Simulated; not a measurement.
**BeBH (singlet): from Hartree-Fock to the top rungs at distance B1–Be2 = 3.847 Å, cc-pVDZ**

Aim: climb from Hartree-Fock through coupled cluster and multireference methods for BeBH (singlet) at one geometry and basis, and see what each rung misses.

The runs use an electronic-structure code, Gaussian basis; cc-pVDZ, core rule «outside noble gas», up to 2 orbitals frozen.

The runs, in order: UHF; CCSD(T) on RHF; CCSD(T) on UHF; BCCD(T) on RHF; CISD; CCSDT(Q) on RHF; CCSDT(Q) on UHF; CASSCF and MRCISD+Q, 2 electrons in 2 orbitals; CASSCF and NEVPT2, 2 electrons in 2 orbitals; Full CI.

52 further runs of the same task are left out: 33 for a known fault of the program, 13 that didn't finish, 6 set aside as unsound or not needed. Runs told in other sessions of the task aren't counted.

### 1 The system

The geometry derives from a PBE0/def2-TZVP stationary point (not a proven minimum). One bond is set to the value named and the two fragments are kept rigid.

3 atoms, charge 0, spin multiplicity 1.

Atoms are counted from 1 here; the program's logs count them from 0.

Bond lengths: Be2–H3 1.345 Å.

In the tables R marks a restricted determinant and U an unrestricted one; 'pair' is the active space of 2 electrons in 2 orbitals; energies count from the table's Hartree-Fock row.

### 2 UHF

in.yaml reads:

```yaml
crystal:
  periodic: [false, false, false]
  atoms:
    - {symbol: B, position_ang: [0.000000, 0.000000, 3.012893]}
    - {symbol: Be, position_ang: [0.000000, 0.000000, -0.834107]}
    - {symbol: H, position_ang: [0.000000, 0.000000, -2.178786]}
basis:
  gaussian: {orbitals: cc-pVDZ}
magnetization: {spin_polarized: true, initial_magnetization: 0}
hamiltonian: {xc: hf}
output: {orbitals: {seedname: orbitals}}
```

Command:

```console
dft run in.yaml --threads 1 --pin off --events-out ev --progress --plain --max-ram 2393MiB
```

Log:

```text
Functional definition: HF
  name "HF"
  cite "Fock, Z. Phys. 61, 126 (1930) doi:10.1007/BF01340294"
  parent pbe
  exchange = exact_x
  correlation = 0
307 factors; integrals over basis functions are off by at most 8.8e-4 eV
mean field evaluation 1: about -1075.2550 eV, gradient 9.2e0 eV
mean field evaluation 2: about -1075.2910 eV, gradient 9.2e0 eV
mean field evaluation 4: about -1077.9686 eV, gradient 1.8e0 eV
mean field evaluation 8: about -1078.0382 eV, gradient 1.9e-3 eV
mean field evaluation 16: about -1078.0894 eV, gradient 4.5e-1 eV
mean field evaluation 32: about -1079.7440 eV, gradient 1.6e-3 eV
mean field evaluation 64: about -1077.4997 eV, gradient 4.6e0 eV
mean field evaluation 96: about -1079.6395 eV, gradient 3.0e0 eV
mean field evaluation 128: about -1072.2720 eV, gradient 1.1e1 eV
mean field evaluation 160: about -1078.9002 eV, gradient 4.2e0 eV
mean field evaluation 192: about -1077.0336 eV, gradient 7.7e-1 eV
mean field evaluation 224: about -1078.0355 eV, gradient 3.9e-1 eV
mean field -1079.74404343 eV, -39.6798617194 hartree, gradient 1.4e-6 eV, S^2 1.022225; 9 other end points of the search recorded, 0 dependent functions left out
reference -1079.74404343 eV, -39.6798617194 hartree; 5, 5 occupied and 28, 28 virtual orbitals, 307 factors
Total energy: -1079.74404343 eV, -39.6798617194 hartree
```

Run time: 0.6 s. Hardware: 1 thread of Intel Xeon at 2.60GHz, shared host.

From the report: ⟨S²⟩ of the determinant 1.022 (pure singlet: 0.00). The determinant of HF (⟨S²⟩ 1.02) is far from a pure spin state, so its energy mixes those of several spin states; that is harmless only where they are near-degenerate.

The unrestricted solution breaks the spin symmetry, so the restricted determinant is unstable here.

### 3 CCSD(T) on RHF

in.yaml, as its differences from that of step 2:

```diff
@@ -8,4 +8,3 @@
   gaussian: {orbitals: cc-pVDZ}
-magnetization: {spin_polarized: true, initial_magnetization: 0}
-hamiltonian: {xc: hf}
-output: {orbitals: {seedname: orbitals}}
+magnetization: {spin_polarized: false}
+correlation: {method: ccsd_t, electrons: outside_noble_gas}
```

Launched as before.

Log, cut to the lines that bear on the results:

```text
Functional definition: HF
  name "HF"
  cite "Fock, Z. Phys. 61, 126 (1930) doi:10.1007/BF01340294"
  parent pbe
[...]
307 factors; integrals over basis functions are off by at most 8.8e-4 eV
[...]
mean field -1078.03816866 eV, -39.6171719779 hartree, gradient 4.9e-7 eV, S^2 0.000000; 1 other end points of the search recorded, 0 dependent functions left out; unrestricted orbitals would lower it
[...]
determinant -1078.03816866 eV, -39.6171719779 hartree, with singles and doubles -1082.37416584 eV, -39.7765169349 hartree
determinant -1074.53992026 eV, -39.4886137201 hartree, with singles and doubles -1079.02639496 eV, -39.6534886244 hartree
unrestricted determinant -1079.74404343 eV, -39.6798617194 hartree, S^2 1.0222
2 core orbitals not correlated: weight in the atoms' cores, before any rotation towards them, 1.000 or more for the frozen orbitals, at most 0.000 for the correlated occupied ones
reference -1078.03816866 eV, -39.6171719779 hartree; 3, 3 occupied and 28, 28 virtual orbitals, 307 factors
second order -2.83020356 eV of doubles, -0.00000000 eV of singles
cycle   1  -3.40524427 eV  change   -8.5e-1 eV  update   1.3e-1
[...]
cycle  13  -4.32933020 eV  change    1.7e-6 eV  update   3.5e-6
perturbative correction -0.23521647 eV, -0.0086440457 hartree
WARN: these amplitudes may be one of several solutions (largest doubles amplitude 0.48, level shift 1.58 eV)
Total energy: -1082.60271533 eV, -39.7849159738 hartree
```

It took 0.97 s on 1 thread of Intel Xeon at 2.60GHz, shared host.

From the report: correlation -4.5645 eV; T1 0.047; largest double amplitude 0.48. The report flags that the cluster equations may have other roots.

### 4 CCSD(T) on UHF

in.yaml, as its differences from that of step 3:

```diff
@@ -8,3 +8,3 @@
   gaussian: {orbitals: cc-pVDZ}
-magnetization: {spin_polarized: false}
+magnetization: {spin_polarized: true, initial_magnetization: 0}
 correlation: {method: ccsd_t, electrons: outside_noble_gas}
```

Same command.

Log, cut to the lines that bear on the results:

```text
Functional definition: HF
  name "HF"
  cite "Fock, Z. Phys. 61, 126 (1930) doi:10.1007/BF01340294"
  parent pbe
[...]
307 factors; integrals over basis functions are off by at most 8.8e-4 eV
[...]
mean field -1079.74404343 eV, -39.6798617194 hartree, gradient 1.2e-6 eV, S^2 1.022225; 25 other end points of the search recorded, 0 dependent functions left out
determinant -1079.74404343 eV, -39.6798617194 hartree, with singles and doubles -1082.39698805 eV, -39.7773556360 hartree
determinant -1079.71881809 eV, -39.6789347051 hartree, with singles and doubles -1082.42472455 eV, -39.7783749333 hartree
determinant -1077.26188158 eV, -39.5886439536 hartree, with singles and doubles -1080.01418204 eV, -39.6897891301 hartree
determinant -1077.09198240 eV, -39.5824002742 hartree, with singles and doubles -1079.82545295 eV, -39.6828534641 hartree
determinant -1077.06690604 eV, -39.5814787349 hartree, with singles and doubles -1079.80298601 eV, -39.6820278189 hartree
determinant -1076.68667362 eV, -39.5675054512 hartree, with singles and doubles -1080.47910048 eV, -39.7068745676 hartree
determinant -1076.39980986 eV, -39.5569634025 hartree, with singles and doubles -1080.87653511 eV, -39.7214800207 hartree
determinant -1079.74404343 eV, -39.6798617194 hartree, with singles and doubles -1082.39913087 eV, -39.7774343830 hartree
determinant -1079.71881809 eV, -39.6789347051 hartree, with singles and doubles -1082.44846758 eV, -39.7792474735 hartree
2 core orbitals not correlated: weight in the atoms' cores, before any rotation towards them, 1.000 or more for the frozen orbitals, at most 0.000 for the correlated occupied ones
reference -1079.71881809 eV, -39.6789347051 hartree; 3, 3 occupied and 28, 28 virtual orbitals, 307 factors
second order -1.78462400 eV of doubles, -0.00000000 eV of singles
cycle   1  -2.72964906 eV  change    4.3e-7 eV  update   2.1e-6
perturbative correction -0.05679069 eV, -0.0020870194 hartree
Total energy: -1082.50525784 eV, -39.7813344771 hartree
```

Wall time 3 s (1 thread of Intel Xeon at 2.60GHz, shared host).

From the report: ⟨S²⟩ of the determinant 0.943 (pure singlet: 0.00); correlation -2.7864 eV; T1 0.033; largest double amplitude 0.16. The determinant of CCSD(T) (⟨S²⟩ 0.94) is far from a pure spin state, so its energy mixes those of several spin states; high orders of coupled cluster remove much of that, low ones don't.

### 5 BCCD(T) on RHF

in.yaml, as its differences from that of step 4:

```diff
@@ -8,3 +8,3 @@
   gaussian: {orbitals: cc-pVDZ}
-magnetization: {spin_polarized: true, initial_magnetization: 0}
-correlation: {method: ccsd_t, electrons: outside_noble_gas}
+magnetization: {spin_polarized: false}
+correlation: {method: bccd_t, electrons: outside_noble_gas}
```

Same command.

Log, cut to the lines that bear on the results:

```text
Functional definition: HF
  name "HF"
  cite "Fock, Z. Phys. 61, 126 (1930) doi:10.1007/BF01340294"
  parent pbe
[...]
307 factors; integrals over basis functions are off by at most 8.8e-4 eV
[...]
mean field -1078.03816866 eV, -39.6171719779 hartree, gradient 4.9e-7 eV, S^2 0.000000; 1 other end points of the search recorded, 0 dependent functions left out; unrestricted orbitals would lower it
[...]
determinant -1078.03816866 eV, -39.6171719779 hartree, with singles and doubles -1082.37416584 eV, -39.7765169349 hartree
determinant -1074.53992026 eV, -39.4886137201 hartree, with singles and doubles -1079.02639496 eV, -39.6534886244 hartree
unrestricted determinant -1079.74404343 eV, -39.6798617194 hartree, S^2 1.0222
2 core orbitals not correlated: weight in the atoms' cores, before any rotation towards them, 1.000 or more for the frozen orbitals, at most 0.000 for the correlated occupied ones
reference -1078.03816866 eV, -39.6171719779 hartree; 3, 3 occupied and 28, 28 virtual orbitals, 307 factors
second order -2.83020356 eV of doubles, -0.00000000 eV of singles
cycle   1  -3.43688206 eV  change   -8.8e-1 eV  update   1.3e-1
[...]
cycle  13  -4.31852841 eV  change   -6.6e-6 eV  update   1.9e-6
perturbative correction -0.24112493 eV, -0.0088611776 hartree
WARN: these amplitudes may be one of several solutions (largest doubles amplitude 0.47, level shift 1.58 eV)
Total energy: -1082.59782200 eV, -39.7847361473 hartree
```

It took 1.1 s on 1 thread of Intel Xeon at 2.60GHz, shared host.

From the report: correlation -4.5597 eV; largest double amplitude 0.47. The report flags that the cluster equations may have other roots.

### 6 CISD

in.yaml, as its differences from that of step 5:

```diff
@@ -8,3 +8,2 @@
   gaussian: {orbitals: cc-pVDZ}
-magnetization: {spin_polarized: false}
-correlation: {method: bccd_t, electrons: outside_noble_gas}
+correlation: {active_space: {ras: {orbitals: [3, 0, 28], electrons: 6, max_holes: 2, max_particles: 2}, fixed_orbitals: true}}
```

Launched as before.

Log:

```text
Functional definition: HF
  name "HF"
  cite "Fock, Z. Phys. 61, 126 (1930) doi:10.1007/BF01340294"
  parent pbe
  exchange = exact_x
  correlation = 0
307 factors; integrals over basis functions are off by at most 8.8e-4 eV
mean field evaluation 1: about -1075.2550 eV, gradient 1.3e1 eV
mean field evaluation 2: about -1075.2910 eV, gradient 1.3e1 eV
mean field evaluation 4: about -1077.9686 eV, gradient 2.6e0 eV
mean field evaluation 8: about -1078.0381 eV, gradient 5.5e-2 eV
mean field -1078.03816866 eV, -39.6171719779 hartree, gradient 4.9e-7 eV, S^2 0.000000; 0 other end points of the search recorded, 0 dependent functions left out
reference -1078.03816866 eV, -39.6171719779 hartree; 5, 5 occupied and 28, 28 virtual orbitals, 307 factors
state -1081.90788050 eV, -39.7593812648 hartree
Total energy: -1081.90788050 eV, -39.7593812648 hartree
```

It took 0.57 s on 1 thread of Intel Xeon at 2.60GHz, shared host.

From the report: 2,941 determinants.

### 7 CCSDT(Q) on RHF

in.yaml, as its differences from that of step 6:

```diff
@@ -8,2 +8,3 @@
   gaussian: {orbitals: cc-pVDZ}
-correlation: {active_space: {ras: {orbitals: [3, 0, 28], electrons: 6, max_holes: 2, max_particles: 2}, fixed_orbitals: true}}
+magnetization: {spin_polarized: false}
+correlation: {method: ccsdt_q, electrons: outside_noble_gas}
```

Launched as before.

Log, cut to the lines that bear on the results:

```text
Functional definition: HF
  name "HF"
  cite "Fock, Z. Phys. 61, 126 (1930) doi:10.1007/BF01340294"
  parent pbe
[...]
567 factors; integrals over basis functions are off by at most 1.7e-7 eV
[...]
mean field -1078.03818872 eV, -39.6171727150 hartree, gradient 9.6e-7 eV, S^2 0.000000; 1 other end points of the search recorded, 0 dependent functions left out; unrestricted orbitals would lower it
[...]
determinant -1078.03818872 eV, -39.6171727150 hartree, with singles and doubles -1082.37422113 eV, -39.7765189669 hartree
determinant -1074.53989808 eV, -39.4886129050 hartree, with singles and doubles -1079.02642353 eV, -39.6534896742 hartree
unrestricted determinant -1079.74409708 eV, -39.6798636907 hartree, S^2 1.0222
2 core orbitals not correlated: weight in the atoms' cores, before any rotation towards them, 1.000 or more for the frozen orbitals, at most 0.000 for the correlated occupied ones
reference -1078.03818872 eV, -39.6171727150 hartree; 3, 3 occupied and 28, 28 virtual orbitals, 567 factors
second order -2.83025267 eV of doubles, -0.00000000 eV of singles
cycle   1  -3.40526660 eV  change   -8.5e-1 eV  update   1.4e-1
[...]
cycle  23  -4.59844988 eV  change   -8.1e-8 eV  update   6.4e-8
perturbative correction -0.00745978 eV, -0.0002741419 hartree
WARN: these amplitudes may be one of several solutions (largest doubles amplitude 0.54, level shift 1.58 eV)
Total energy: -1082.64409838 eV, -39.7864367731 hartree
```

It took 2 s on 1 thread of Intel Xeon at 2.60GHz, shared host.

From the report: correlation -4.6059 eV; T1 0.048; largest double amplitude 0.54. The report flags that the cluster equations may have other roots.

(Continued in part 2 of 2.)
